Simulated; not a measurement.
# CH4F2N2Si: single points with varied inputs

How do the results and run time of CH4F2N2Si respond when the settings are drawn wide?

Computed with an electronic-structure code, Gaussian basis. Level: the settings change from run to run.

### Step 1. The geometry

The geometry comes from an earlier relaxation with PBE0-D4 in a triple-zeta def2 set; it is a stationary point, not always the lowest conformer.

10 atoms, charge 0, spin multiplicity 1.

Atoms are counted from 1 here; the program's logs count them from 0.

Bond lengths: N1–Si2 1.686 Å, N1–H7 1.005 Å, N1–H8 1.005 Å, Si2–F3 1.606 Å, Si2–N4 1.722 Å, Si2–H9 1.474 Å, N4–C5 1.235 Å, C5–F6 1.335 Å, C5–H10 1.094 Å. Angles: Si2–N1–H7 123.7°, Si2–N1–H8 121.9°, H7–N1–H8 113.1°, N1–Si2–F3 112.9°, N1–Si2–N4 106.6°, N1–Si2–H9 112.5°, F3–Si2–N4 109.5°, F3–Si2–H9 104.5°, N4–Si2–H9 110.9°, Si2–N4–C5 125.6°, N4–C5–F6 121.2°, N4–C5–H10 129.5°, F6–C5–H10 109.3°.

Geometry (Å):

```
N    -0.1779   -1.8283   -0.4937
Si    0.5659   -0.3153   -0.5267
F     1.7883   -0.1978    0.5090
N    -0.6460    0.8374   -0.1178
C    -0.5568    1.6897    0.7720
F    -1.5488    2.5518    1.0055
H     0.2820   -2.6813   -0.7591
H    -1.0489   -1.9821   -0.0163
H     1.1623   -0.0085   -1.8393
H     0.2630    1.8835    1.4693
```

### Step 2. SPW92/def2-mTZVPP

Options: multiplicity 3, a grid of angular degree 11.

File in.yaml:

```yaml
crystal:
  periodic: [false, false, false]
  atoms:
    - {symbol: N, position_ang: [-0.177933, -1.828338, -0.493695]}
    - {symbol: Si, position_ang: [0.565910, -0.315334, -0.526660]}
    - {symbol: F, position_ang: [1.788320, -0.197809, 0.508966]}
    - {symbol: N, position_ang: [-0.645996, 0.837390, -0.117767]}
    - {symbol: C, position_ang: [-0.556843, 1.689652, 0.772029]}
    - {symbol: F, position_ang: [-1.548805, 2.551791, 1.005476]}
    - {symbol: H, position_ang: [0.281976, -2.681273, -0.759127]}
    - {symbol: H, position_ang: [-1.048885, -1.982148, -0.016265]}
    - {symbol: H, position_ang: [1.162350, -0.008520, -1.839257]}
    - {symbol: H, position_ang: [0.263005, 1.883490, 1.469298]}
basis:
  gaussian: {orbitals: def2-mTZVPP, final_grid: {core_spheres: 5, valence_spheres: 4, degree: 11}}
magnetization: {spin_polarized: true, initial_magnetization: 2}
hamiltonian: {xc: {name: SPW92}}
```

Run with:

```
$ dft run in.yaml --threads 4 --pin off --events-out ev --progress --plain --max-ram 10444MiB
```

The log of the run:

```text
Functional definition: SPW92
  name "SPW92"
  cite "Dirac, Proc. Camb. Phil. Soc. 26, 376 (1930) doi:10.1017/S0305004100016108"
  cite "Slater, Phys. Rev. 81, 385 (1951) doi:10.1103/PhysRev.81.385"
  cite "Perdew & Wang, Phys. Rev. B 45, 13244 (1992) doi:10.1103/PhysRevB.45.13244"
  exchange = slater_x
  correlation = pw_c
1272 factors; their error is unknown
mean field evaluation 1: about -17272.4523 eV, gradient 7.3e1 eV
mean field evaluation 2: about -17088.5074 eV, gradient 1.6e2 eV
mean field evaluation 4: about -17277.3829 eV, gradient 5.6e1 eV
mean field evaluation 8: about -17295.5667 eV, gradient 8.4e-1 eV
mean field evaluation 16: about -17295.5233 eV, gradient 5.3e-2 eV
mean field evaluation 32: about -17290.4702 eV, gradient 1.7e1 eV
mean field evaluation 64: about -17295.5017 eV, gradient 7.2e-1 eV
mean field -17295.52333188 eV, -635.5987591199 hartree, gradient 2.3e-5 eV, S^2 2.003072; 6 other end points of the search recorded, 0 dependent functions left out
reference -17295.52337009 eV, -635.5987605240 hartree; 29, 27 occupied and 133, 135 virtual orbitals, 1272 factors
Total energy: -17295.52337009 eV, -635.5987605240 hartree
```

Wall time 1.6 s (4 threads of Intel Xeon 6975P-C, shared host).

⟨S²⟩ 2.003.

### Step 3. B97M-V/cc-pVDZ

This run has atoms shaken by 0.03 Å.

File in.yaml:

```yaml
crystal:
  periodic: [false, false, false]
  atoms:
    - {symbol: N, position_ang: [-0.208328, -1.854630, -0.489901]}
    - {symbol: Si, position_ang: [0.548229, -0.211070, -0.506706]}
    - {symbol: F, position_ang: [1.716588, -0.166400, 0.530376]}
    - {symbol: N, position_ang: [-0.642148, 0.837204, -0.138493]}
    - {symbol: C, position_ang: [-0.602553, 1.685412, 0.756882]}
    - {symbol: F, position_ang: [-1.586470, 2.540813, 0.990095]}
    - {symbol: H, position_ang: [0.273502, -2.678917, -0.742474]}
    - {symbol: H, position_ang: [-1.091567, -1.950506, -0.040690]}
    - {symbol: H, position_ang: [1.183412, 0.066305, -1.808520]}
    - {symbol: H, position_ang: [0.287303, 1.870178, 1.459118]}
basis:
  gaussian: {orbitals: cc-pVDZ}
hamiltonian: {xc: {name: B97M-V}}
output: {forces: true}
```

The command is unchanged.

The log of the run (excerpt; [...] marks lines left out):

```text
Functional definition: B97M-V
  name "B97M-V"
  cite "Mardirossian & Head-Gordon, J. Chem. Phys. 142, 074111 (2015) doi:10.1063/1.4907719"
  cite "Becke, J. Chem. Phys. 107, 8554 (1997) doi:10.1063/1.475007"
  cite "Vydrov & Van Voorhis, J. Chem. Phys. 133, 244103 (2010) doi:10.1063/1.3521275"
  # Of w^i u^j: cxij and so on, Table III.
[...]
  gx(w, u) = cx00 + cx01*u + cx02*u^2 + (cx10 + cx11*u)*w
  gss(w, u) = css00 + css02*u^2 + css10*w + (css32*w^3 + css42*w^4)*u^2
  gos(w, u) = cos00 + cos01*u + cos03*u^3 + cos10*w + cos32*w^3*u^2
[...]
      + integral(e_c_pw_mod_opposite_spin*gos(b97_w_opposite, b97_u_opposite)) + vv10(b, c)
1318 factors; their error is unknown
[...]
mean field -17391.31491850 eV, -639.1190349984 hartree, gradient 4.3e-5 eV, S^2 0.000000; 0 other end points of the search recorded, 0 dependent functions left out
[...]
Atom 0 at    -0.208328    -1.854630    -0.489901 Å, force     0.986169     3.388707    -0.254932 eV/Å
Atom 1 at     0.548229    -0.211070    -0.506706 Å, force    -0.842794    -4.992011    -2.932671 eV/Å
Atom 2 at     1.716588    -0.166400     0.530376 Å, force     2.571085     0.300364     2.299174 eV/Å
Atom 3 at    -0.642148     0.837204    -0.138493 Å, force    -2.862940     1.841446     0.166472 eV/Å
Atom 4 at    -0.602553     1.685412     0.756882 Å, force     1.860575     0.591598     1.329289 eV/Å
Atom 5 at    -1.586470     2.540813     0.990095 Å, force    -0.235611     0.072299     0.049930 eV/Å
Atom 6 at     0.273502    -2.678917    -0.742474 Å, force     0.304735    -0.891279    -0.073473 eV/Å
Atom 7 at    -1.091567    -1.950506    -0.040690 Å, force    -0.481573    -0.393679     0.238483 eV/Å
Atom 8 at     1.183412     0.066305    -1.808520 Å, force     0.011087     0.117048    -0.165761 eV/Å
Atom 9 at     0.287303     1.870178     1.459118 Å, force    -1.310733    -0.034493    -0.656510 eV/Å
Dipole moment:     0.004028    -0.090400     0.140128 e Å
```

Run time: 2 s. Hardware: 4 threads of Intel Xeon 6975P-C, shared host.

Largest force 5.851 eV/Å, dipole 0.80 D.

### Step 4. PBEsol/aug-pcseg-2

Set apart from the defaults: coordinates scaled by 1.12, a grid of angular degree 11, relativity set to scalar.

File in.yaml:

```yaml
crystal:
  periodic: [false, false, false]
  atoms:
    - {symbol: N, position_ang: [-0.199285, -2.047739, -0.552939]}
    - {symbol: Si, position_ang: [0.633819, -0.353174, -0.589859]}
    - {symbol: F, position_ang: [2.002918, -0.221546, 0.570042]}
    - {symbol: N, position_ang: [-0.723515, 0.937877, -0.131899]}
    - {symbol: C, position_ang: [-0.623664, 1.892410, 0.864673]}
    - {symbol: F, position_ang: [-1.734662, 2.858006, 1.126133]}
    - {symbol: H, position_ang: [0.315814, -3.003026, -0.850222]}
    - {symbol: H, position_ang: [-1.174751, -2.220006, -0.018217]}
    - {symbol: H, position_ang: [1.301832, -0.009542, -2.059968]}
    - {symbol: H, position_ang: [0.294566, 2.109508, 1.645614]}
basis:
  gaussian: {orbitals: aug-pcseg-2, final_grid: {core_spheres: 5, valence_spheres: 4, degree: 11}}
hamiltonian: {xc: {name: PBEsol}, pseudopotentials: {relativity: scalar}}
```

Launched as before.

The log of the run:

```text
Functional definition: PBEsol
  name "PBEsol"
  cite "Perdew et al., Phys. Rev. Lett. 100, 136406 (2008) doi:10.1103/PhysRevLett.100.136406"
  cite "Perdew, Burke & Ernzerhof, Phys. Rev. Lett. 77, 3865 (1996) doi:10.1103/PhysRevLett.77.3865"
  parent pbesol
  exchange = pbesol_x
  correlation = pbesol_c
1540 factors; their error is unknown
mean field evaluation 1: about -17343.2569 eV, gradient 9.2e1 eV
mean field evaluation 2: about -17231.9034 eV, gradient 2.0e2 eV
mean field evaluation 4: about -17356.6724 eV, gradient 3.9e1 eV
mean field evaluation 8: about -17359.5526 eV, gradient 8.6e-1 eV
mean field evaluation 16: about -17359.4649 eV, gradient 1.5e-2 eV
mean field -17359.46494032 eV, -637.9485698889 hartree, gradient 4.3e-5 eV, S^2 0.000000; 0 other end points of the search recorded, 0 dependent functions left out
reference -17359.46503031 eV, -637.9485731957 hartree; 28, 28 occupied and 344, 344 virtual orbitals, 1540 factors
Total energy: -17359.46503031 eV, -637.9485731957 hartree
Relativity: scalar
```

It took 2.1 s on 4 threads of Intel Xeon 6975P-C, shared host; peak memory 0.65 GiB.

### Step 5. r2SCAN0/aug-cc-pVTZ

Options: coordinates scaled by 0.96.

File in.yaml:

```yaml
crystal:
  periodic: [false, false, false]
  atoms:
    - {symbol: N, position_ang: [-0.170815, -1.755205, -0.473947]}
    - {symbol: Si, position_ang: [0.543274, -0.302721, -0.505594]}
    - {symbol: F, position_ang: [1.716787, -0.189897, 0.488608]}
    - {symbol: N, position_ang: [-0.620156, 0.803894, -0.113057]}
    - {symbol: C, position_ang: [-0.534569, 1.622066, 0.741148]}
    - {symbol: F, position_ang: [-1.486853, 2.449719, 0.965257]}
    - {symbol: H, position_ang: [0.270697, -2.574022, -0.728762]}
    - {symbol: H, position_ang: [-1.006929, -1.902862, -0.015614]}
    - {symbol: H, position_ang: [1.115856, -0.008179, -1.765687]}
    - {symbol: H, position_ang: [0.252485, 1.808150, 1.410526]}
basis:
  gaussian: {orbitals: aug-cc-pVTZ}
hamiltonian: {xc: {name: r2SCAN0}}
```

The command is unchanged.

The log of the run (excerpt; [...] marks lines left out):

```text
Functional definition: r2SCAN0
  name "r2SCAN0"
  cite "Bursch, Neugebauer, Ehlert & Grimme, J. Chem. Phys. 156, 134105 (2022) doi:10.1063/5.0086040"
  cite "Furness, Kaplan, Ning, Perdew & Sun, J. Phys. Chem. Lett. 11, 8208 (2020) doi:10.1021/acs.jpclett.0c02405"
  cite "Furness, Kaplan, Ning, Perdew & Sun, J. Phys. Chem. Lett. 11, 9248 (2020) doi:10.1021/acs.jpclett.0c03077"
  parent r2scan
[...]
1639 factors; their error is unknown
[...]
mean field -17393.68105450 eV, -639.2059888925 hartree, gradient 4.6e-5 eV, S^2 0.000000; 0 other end points of the search recorded, 0 dependent functions left out
reference -17393.68107064 eV, -639.2059894856 hartree; 28, 28 occupied and 344, 344 virtual orbitals, 1639 factors
Total energy: -17393.68107064 eV, -639.2059894856 hartree
```

Run time: 4.6 s. Hardware: 4 threads of Intel Xeon 6975P-C, shared host; peak memory 1.1 GiB.

### Step 6. revPBE0/cc-pVTZ-DK

Set apart from the defaults: high accuracy.

File in.yaml:

```yaml
crystal:
  periodic: [false, false, false]
  atoms:
    - {symbol: N, position_ang: [-0.177933, -1.828338, -0.493695]}
    - {symbol: Si, position_ang: [0.565910, -0.315334, -0.526660]}
    - {symbol: F, position_ang: [1.788320, -0.197809, 0.508966]}
    - {symbol: N, position_ang: [-0.645996, 0.837390, -0.117767]}
    - {symbol: C, position_ang: [-0.556843, 1.689652, 0.772029]}
    - {symbol: F, position_ang: [-1.548805, 2.551791, 1.005476]}
    - {symbol: H, position_ang: [0.281976, -2.681273, -0.759127]}
    - {symbol: H, position_ang: [-1.048885, -1.982148, -0.016265]}
    - {symbol: H, position_ang: [1.162350, -0.008520, -1.839257]}
    - {symbol: H, position_ang: [0.263005, 1.883490, 1.469298]}
basis:
  gaussian: {orbitals: cc-pVTZ-DK}
hamiltonian: {xc: {name: revPBE0}}
accuracy: high
```

Same command.

The log of the run (excerpt; [...] marks lines left out):

```text
Functional definition: revPBE0
  name "revPBE0"
  cite "Zhang & Yang, Phys. Rev. Lett. 80, 890 (1998) doi:10.1103/PhysRevLett.80.890"
  cite "Adamo & Barone, J. Chem. Phys. 110, 6158 (1999) doi:10.1063/1.478522"
  cite "Perdew, Burke & Ernzerhof, Phys. Rev. Lett. 77, 3865 (1996) doi:10.1103/PhysRevLett.77.3865"
[...]
4256 factors; integrals over basis functions are off by at most 2.3e-8 eV
[...]
mean field -17417.49321156 eV, -640.0810695239 hartree, gradient 3.8e-8 eV, S^2 0.000000; 0 other end points of the search recorded, 0 dependent functions left out
reference -17417.49321513 eV, -640.0810696552 hartree; 28, 28 occupied and 212, 212 virtual orbitals, 4256 factors
Total energy: -17417.49321513 eV, -640.0810696552 hartree
Relativity: scalar
```

Wall time 6.5 s (4 threads of Intel Xeon 6975P-C, shared host); peak memory 1.6 GiB.

(Continued in part 2 of 2.)
